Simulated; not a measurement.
# CuTe: bonding charge in real space, part 2 of 2

Aim: see in CuTe how the density differs from that of free atoms, which states sit where, how the functional moves the density, where an added electron goes, how compression changes the bonding charge and how the density follows a moved atom. The geometry is as listed and is not relaxed.

DFT PBE, scalar-relativistic, plane waves, PAW.

**7. The cell at 85 % of its volume**

Fractional coordinates and the k mesh are kept.

File input.yaml:

```yaml
crystal:
  lattice:
    - [-1.845638488, 1.9087123435, 2.501882241]
    - [1.845638488, -1.9087123435, 2.501882241]
    - [1.845638488, 1.9087123435, -2.501882241]
  atoms:
    - { symbol: Cu, position: [0.0, 0.5, 0.5] }
    - { symbol: Te, position: [0.5, 0.0, 0.5] }
basis:
  ecutwfc: 500
  fft_grid_basis: typed
kpoints:
  mp_grid: { grid: [10, 10, 10] }
hamiltonian:
  xc: pbe
scf:
  occupations: { method: gaussian, width: 0.05 }
output:
  forces: true
  stress: true
  eigenvalues: true
  bader: true
  write_density: true
  volumetric_format: npy
  elf: true
```

Run with:

```console
> dft run input.yaml --threads 1 --pin off --max-ram 2560MiB --backend cpu --events-out ev --progress --plain --runs-dir out
```

What it wrote:

```text
Warning: RAYON_NUM_THREADS=1 ignored (pool sized by the plan → 1); use --threads N
Engine: dft, aarch64-unknown-linux-gnu
Pseudopotentials: kind: paw
Pseudopotential: Cu, paw, valence charge 19, recommended cutoff 420 eV (normal), Cu.paw
Pseudopotential: Te, paw, valence charge 16, recommended cutoff 420 eV (normal), Te.paw
Functional definition: PBE
  parameter kappa = 0.804
  parameter beta = 0.06672455060314922
  exchange = pbe_x(kappa = kappa, mu = beta*pi^2/3)
  correlation = pbe_c(beta = beta)
Crystal: 2 atoms, lattice volume = 35.254 Å³
Basis set: ecut = 500 eV, 917 PW (Γ), exchange–correlation on 54×54×54 points (8 copies of the dense FFT grid, shifted against one another)
Bands: 22, of which v1, the nominal top of the filled ones, is band 18 counted from 1 (17 counted from 0)
Symmetry: 8 space group operations
Space group: Immm (ITA 71), of the structure as read, at distance tolerance 3.3e-5 Å
k-points: 171 of 1000
Non-local potential: Cu, projectors of the file, l = 0: 3, l = 1: 2, l = 2: 3, l = 3: 1
Non-local potential: Te, projectors of the file, l = 0: 2, l = 1: 2, l = 2: 2, l = 3: 2
PAW form: soft (Blöchl's): semilocal exchange-correlation on the pseudo side does not see the compensation charge
PAW one-centre angular grid: Cu, 590 points (default); XC on 64 Gauss nodes
PAW one-centre angular grid: Te, 590 points (default); XC on 64 Gauss nodes
Initial density: superposition of atomic densities (neutral atoms: chi_scale 0, normalization atom), corrected by the library's trained network
Initial wavefunctions: pseudopotential atomic-orbital guess
Functional: x = pbe(κ = 0.804, μ = 0.2195149727645171), c = pbe(β = 0.06672455060314922)
SCF iter   1: F=—  HF=-13604.717633 eV  |F-HF|=—  |Δ(HF+E_count)|=         —  Δρ=1.90e-3  dr2=8.49e-4  ethr=1.77e-3  ⟨swp⟩=5.2  Hψ=16401  notcnv=0
preconditioner: auto → Kerker (q_TF=auto, 2.725 Å⁻¹)  [metal: Δε(μ)=0.013 eV  Ē_g=10.665 eV  σ=0.050 eV  W_gap=0.14  n_scr=14 (ndim 8)  ℏωp=25.8 eV  f_vac=0.000  D(μ)=1.03/eV (n_scr^D=8)]
SCF iter   2: F=—  HF=-13604.716846 eV  |F-HF|=—  |Δ(HF+E_count)|=   7.87e-4  Δρ=1.02e-3  dr2=2.23e-4  ethr=2.43e-6  ⟨swp⟩=2.2  Hψ=7389  notcnv=0
SCF iter   3: F=—  HF=-13604.716906 eV  |F-HF|=—  |Δ(HF+E_count)|=   5.96e-5  Δρ=8.41e-4  dr2=1.68e-4  ethr=6.37e-7  ⟨swp⟩=2.0  Hψ=6520  notcnv=0
SCF iter   4: F=—  HF=-13604.716864 eV  |F-HF|=—  |Δ(HF+E_count)|=   4.13e-5  Δρ=3.68e-4  dr2=2.67e-5  ethr=4.79e-7  ⟨swp⟩=2.0  Hψ=4845  notcnv=0
SCF iter   5: F=—  HF=-13604.716862 eV  |F-HF|=—  |Δ(HF+E_count)|=   2.15e-6  Δρ=1.91e-4  dr2=8.38e-6  ethr=7.63e-8  ⟨swp⟩=2.2  Hψ=4446  notcnv=0
SCF iter   6: F=—  HF=-13604.716861 eV  |F-HF|=—  |Δ(HF+E_count)|=   1.30e-6  Δρ=2.01e-5  dr2=1.26e-7  ethr=2.39e-8  ⟨swp⟩=2.0  Hψ=4423  notcnv=0
SCF iter   7: F=-13604.716861 eV  HF=-13604.716861 eV  |F-HF|=4.48e-8  |Δ(HF+E_count)|=   1.20e-7  Δρ=1.77e-5  dr2=6.89e-8  ethr=2.86e-10  ⟨swp⟩=6.2  Hψ=14386  notcnv=0
SCF 1 converged in 7 iterations: F = -13604.716861 eV  dr2 = 6.89e-8
SCF converged after 7 iterations
Free energy (F): -13604.716861 eV
Harris-Foulkes:  -13604.716861 eV  (|F-HF|=4.48e-8)
Internal energy: -13604.715563 eV  (E = F + TS)
E sigma→0 (E₀):  -13604.716212 eV
Entropy (-TS):   -0.001298 eV (-0.649 meV/atom)
Fermi energy:    15.565832 eV
--- Per-component energies (eV) ---
  E_band       = -557.116506
  E_kinetic    = 485.404044
  E_local      = -5544.743702  (includes V_loc(G=0)·N_el)
  E_nonlocal   = 83.872415
  E_hartree    = 2739.419948
  E_xc         = -215.784869
  E_vxc        = -222.445810  (∫ρ·V_xc dr)
  E_paw        = -6328.747156  (= ΣΔE_a)
  E_vpaw       = -838.028993  (= ΣTr[D̂ρ^β])
  E_aug_tail   = 0.000117  (compensation charges beyond the density's cutoff)
  E_ewald      = -4824.136359
  E_smearing   = -0.001298  (= −TS)
  E_closure    = -0.000000  (closes the sum)
  Σ components = -13604.716861   (vs F -13604.716861, Δ=0.00e0)
--- Forces (eV/Å), atoms counted from 1 ---
  atom   1  Cu     0.00000000     0.00000000     0.00000000
  atom   2  Te     0.00000000     0.00000000     0.00000000
  max |Σ_I F_I| component: 5.92e-31 eV/Å
--- Stress (GPa, compression-positive) ---
       13.961022      -0.000000       0.000000
       -0.000000      13.052887       0.000000
        0.000000       0.000000      28.589964
  P = ⅓ Tr σ = 18.5346 GPa (185.346 kbar)
--- Band table (eV; the first three rows and the last of 171) ---
  k-point 0: bands = ["-97.6267", "-55.0676", "-54.9911", "-54.9751", "-21.7868", "-21.7789", "-21.7745", "-21.7692", "-21.7674", "1.0887", "11.8499", "11.8968", "11.9168", "11.9905", "12.0764", "15.3426", "15.6039", "16.0299", "20.2875", "23.3863", "23.9522", "23.9772"]
  k-point 1: bands = ["-97.6267", "-55.0677", "-54.9911", "-54.9752", "-21.7865", "-21.7787", "-21.7742", "-21.7682", "-21.7664", "1.2745", "11.6785", "11.8219", "11.8910", "11.9464", "12.0583", "15.0570", "15.2461", "15.6397", "21.3203", "22.3791", "22.4288", "23.8877"]
  k-point 2: bands = ["-97.6267", "-55.0678", "-54.9912", "-54.9753", "-21.7861", "-21.7781", "-21.7746", "-21.7642", "-21.7638", "1.8095", "10.9506", "11.7422", "11.8525", "11.9761", "12.0389", "14.3834", "14.6508", "14.9196", "19.2776", "21.2902", "23.9262", "24.4763"]
  k-point 170: bands = ["-97.6266", "-55.0684", "-54.9915", "-54.9755", "-21.7946", "-21.7743", "-21.7697", "-21.7569", "-21.7499", "4.2293", "9.1560", "11.6097", "12.0111", "12.1990", "12.3564", "12.3653", "12.5585", "12.8663", "15.0591", "19.5920", "28.4421", "28.4601"]
--- Bader charges: 2 sites ---
  site symbol  charge [e]  shift [e]
     0     Cu      0.1014     0.0053
     1     Te     -0.1014     0.0053
  estimated error of the sums over rays = 5.3e-4 e
```

Run time: 23 s. Hardware: 1 thread of Arm Neoverse V2, shared host; peak memory 0.42 GiB.

Deformation density at this volume.

Deformation density in a lattice plane of the grid's cell (edges 3.65 and 3.65 Å, at 0.500 of the third edge), which holds Cu and Te.

Ten even steps from ' ' (-0.70 e/Å³) to '@' (0.08 e/Å³):
```
@@@@@@@@@@@@%%%%%%%%@@@@@@@@@@%%%%%%%%@@@@@@@@@@
@@@@@@@@@@@@@@@@@@%%%%%%%%%%%%%%%%@@@@@@@@@@@@@@
@@@@@@@@@@@@@@@@@@@@%%%%%%%%%%%%@@@@@@@@@@@@@@@@
@@@@@@@@@@@@@@@@@@@@%%%%%%%%%%@@@@@@@@@@@@@@@@@@
%%@@@@@@@@@@@@@@@@@@@@%%%%%%@@@@@@@@@@@@@@@@@@@@
%%%%%%%%@@@@@@@@@@@@@@@@%%@@@@@@@@@@@@@@@@@@%%%%
######%%%%@@@@@@@@@@@@@@@@@@@@@@@@@@@@@@%%%%%%##
++++**##%%%%@@@@@@@@@@@@@@@@@@@@@@@@@@%%%%####**
::--++**%%%%@@@@@@@@@@@@@@@@@@@@@@@@@@%%%%##++--
  ..==##%%%%%%@@@@@@@@@@@@@@@@@@@@@@%%%%%%##==..
::--++##%%%%@@@@@@@@@@@@@@@@@@@@@@@@@@%%%%**++--
++**####%%%%@@@@@@@@@@@@@@@@@@@@@@@@@@%%%%##**++
####%%%%%%@@@@@@@@@@@@@@@@@@@@@@@@@@@@@@%%%%####
%%%%%%@@@@@@@@@@@@@@@@@@%%@@@@@@@@@@@@@@@@%%%%%%
%%@@@@@@@@@@@@@@@@@@@@%%%%%%@@@@@@@@@@@@@@@@@@@@
@@@@@@@@@@@@@@@@@@@@%%%%%%%%%%@@@@@@@@@@@@@@@@@@
@@@@@@@@@@@@@@@@@@%%%%%%%%%%%%@@@@@@@@@@@@@@@@@@
@@@@@@@@@@@@@@@@%%%%%%%%%%%%%%%%@@@@@@@@@@@@@@@@
@@@@@@@@@@@@%%%%%%%%@@@@@@@@@@%%%%%%%%@@@@@@@@@@
@@@@@@@@@@%%%%%%%%%%@@@@@@@@@@%%%%%%%%%%@@@@@@@@
```
Columns run along the first of these edges and rows up along the second, over one cell in 24 and 20 even steps from the bottom left corner. Atoms in the plane (fractional): Cu at (1.00, 0.50), Te at (0.50, 0.00).

> What does the deformation density say about the bonding?

- Cu–Te (2.50 Å): Δρ is +0.08 e/Å³ at the midpoint.
- Cu–Te (2.66 Å): Δρ is +0.06 e/Å³ at the midpoint.
- Outside the cores the largest gain is 0.08 e/Å³, 1.3 Å from a Te nucleus, and the largest loss 0.03 e/Å³, at the edge of the Te core regions.
- The rearranged charge, half the integral of |Δρ|, is about 0.17 e an atom.
- Bader charges: Cu +0.10 and Te −0.10 e.

**8. Moving Te2 by 0.05 Å**

The shift is (0.000, 0.000, 0.050) Å; all periodic copies of the atom move with it.

File input.yaml:

```yaml
crystal:
  lattice:
    - [-1.94838, 2.014965, 2.641155]
    - [1.94838, -2.014965, 2.641155]
    - [1.94838, 2.014965, -2.641155]
  atoms:
    - { symbol: Cu, position: [0.0, 0.5, 0.5] }
    - { symbol: Te, position: [0.5094655558, 0.0094655558, 0.5] }
basis:
  ecutwfc: 500
  fft_grid_basis: typed
kpoints:
  mp_grid: { grid: [10, 10, 10] }
hamiltonian:
  xc: pbe
scf:
  occupations: { method: gaussian, width: 0.05 }
output:
  forces: true
  stress: true
  eigenvalues: true
  bader: true
  write_density: true
  volumetric_format: npy
```

Run with:

```console
> dft run input.yaml --threads 1 --pin off --max-ram 2560MiB --backend cpu --events-out ev --progress --plain --runs-dir out
```

What it wrote, shortened:

```text
Warning: RAYON_NUM_THREADS=1 ignored (pool sized by the plan → 1); use --threads N
[...]
[... 4 set-up lines as earlier in the session ...]
[...]
Crystal: 2 atoms, lattice volume = 41.476 Å³
Basis set: ecut = 500 eV, 1029 PW (Γ), exchange–correlation on 60×60×60 points (8 copies of the dense FFT grid, shifted against one another)
Bands: 22, of which v1, the nominal top of the filled ones, is band 18 counted from 1 (17 counted from 0)
Symmetry: 4 space group operations
Space group: Imm2 (ITA 44), of the structure as read, at distance tolerance 3.5e-5 Å
k-points: 171 of 1000 (time reversal used)
[...]
SCF iter   1: F=—  HF=-13605.029542 eV  |F-HF|=—  |Δ(HF+E_count)|=         —  Δρ=1.74e-3  dr2=9.59e-4  ethr=1.77e-3  ⟨swp⟩=5.2  Hψ=16564  notcnv=0
[...]
SCF iter   7: F=-13605.028951 eV  HF=-13605.028951 eV  |F-HF|=2.30e-8  |Δ(HF+E_count)|=   1.85e-8  Δρ=1.32e-5  dr2=3.75e-8  ethr=2.86e-10  ⟨swp⟩=6.9  Hψ=16736  notcnv=0
[...]
SCF converged after 7 iterations
Free energy (F): -13605.028951 eV
[...]
E sigma→0 (E₀):  -13605.028111 eV
Entropy (-TS):   -0.001680 eV (-0.840 meV/atom)
Fermi energy:    12.370147 eV
[...]
--- Forces (eV/Å), atoms counted from 1 ---
  atom   1  Cu     0.00000000     0.00000000     0.26403800
  atom   2  Te    -0.00000000     0.00000000    -0.26403529
[...]
--- Stress (GPa, compression-positive) ---
       -1.317542      -0.000000      -0.000000
       -0.000000      -2.243104      -0.000000
       -0.000000      -0.000000       5.464911
  P = ⅓ Tr σ = 0.6348 GPa (6.348 kbar)
--- Band table (eV; the first three rows and the last of 171) ---
[... band rows left out ...]
[...]
--- Bader charges: 2 sites ---
  site symbol  charge [e]  shift [e]
     0     Cu      0.1844     0.0029
     1     Te     -0.1844     0.0029
  estimated error of the sums over rays = 4.0e-4 e
```

It took 28 s on 1 thread of Arm Neoverse V2, shared host; peak memory 0.46 GiB.

Change of the density less the rigid motion of the neutral atom's own density.

About 0.02 e is rearranged in the cell. The largest gain outside the cores, 0.009 e/Å³, lies at the edge of the Cu core regions, and the largest loss, 0.009 e/Å³, at the edge of the Cu core regions.

The force on it changes by 0.26 eV/Å along the move, against it: a stiffness of about 5.3 eV/Å² for this sublattice shift.

**9. What came out**

The summary covers parts 1 to 2.

| quantity | value |
| --- | --- |
| gap on the mesh | none (metal) |
| pressure | 0.5 GPa |
| Bader charges | Cu +0.18, Te -0.18 e |
| the states at the Fermi level | Te 5p (75 %) and Cu 3d (20 %) |
| with r2SCAN | gap none (metal), -0.7 GPa, 30 s against 22 s |
| at 85 % volume | 18.5 GPa, gap none (metal), Bader Cu +0.10, Te -0.10 e |
| stiffness against the shift of Te2 | 5.3 eV/Å² |

What this shows: r2SCAN has more density 1.2 Å from a Te nucleus (up to 0.007 e/Å³) and less 1.0 Å from a Cu nucleus (by 0.009 e/Å³). In space (atomic cells sized by Bader volumes, not orbital character) the change of density that the added electron brings, screening included, divides as Te about 70 % and Cu about 30 %; this need not match the band edge's orbital character. Cu–Te goes from 2.64 to 2.50 Å with the volume, and the deformation density at its midpoint from +0.06 to +0.08 e/Å³. Spin-orbit coupling is left out for Te.
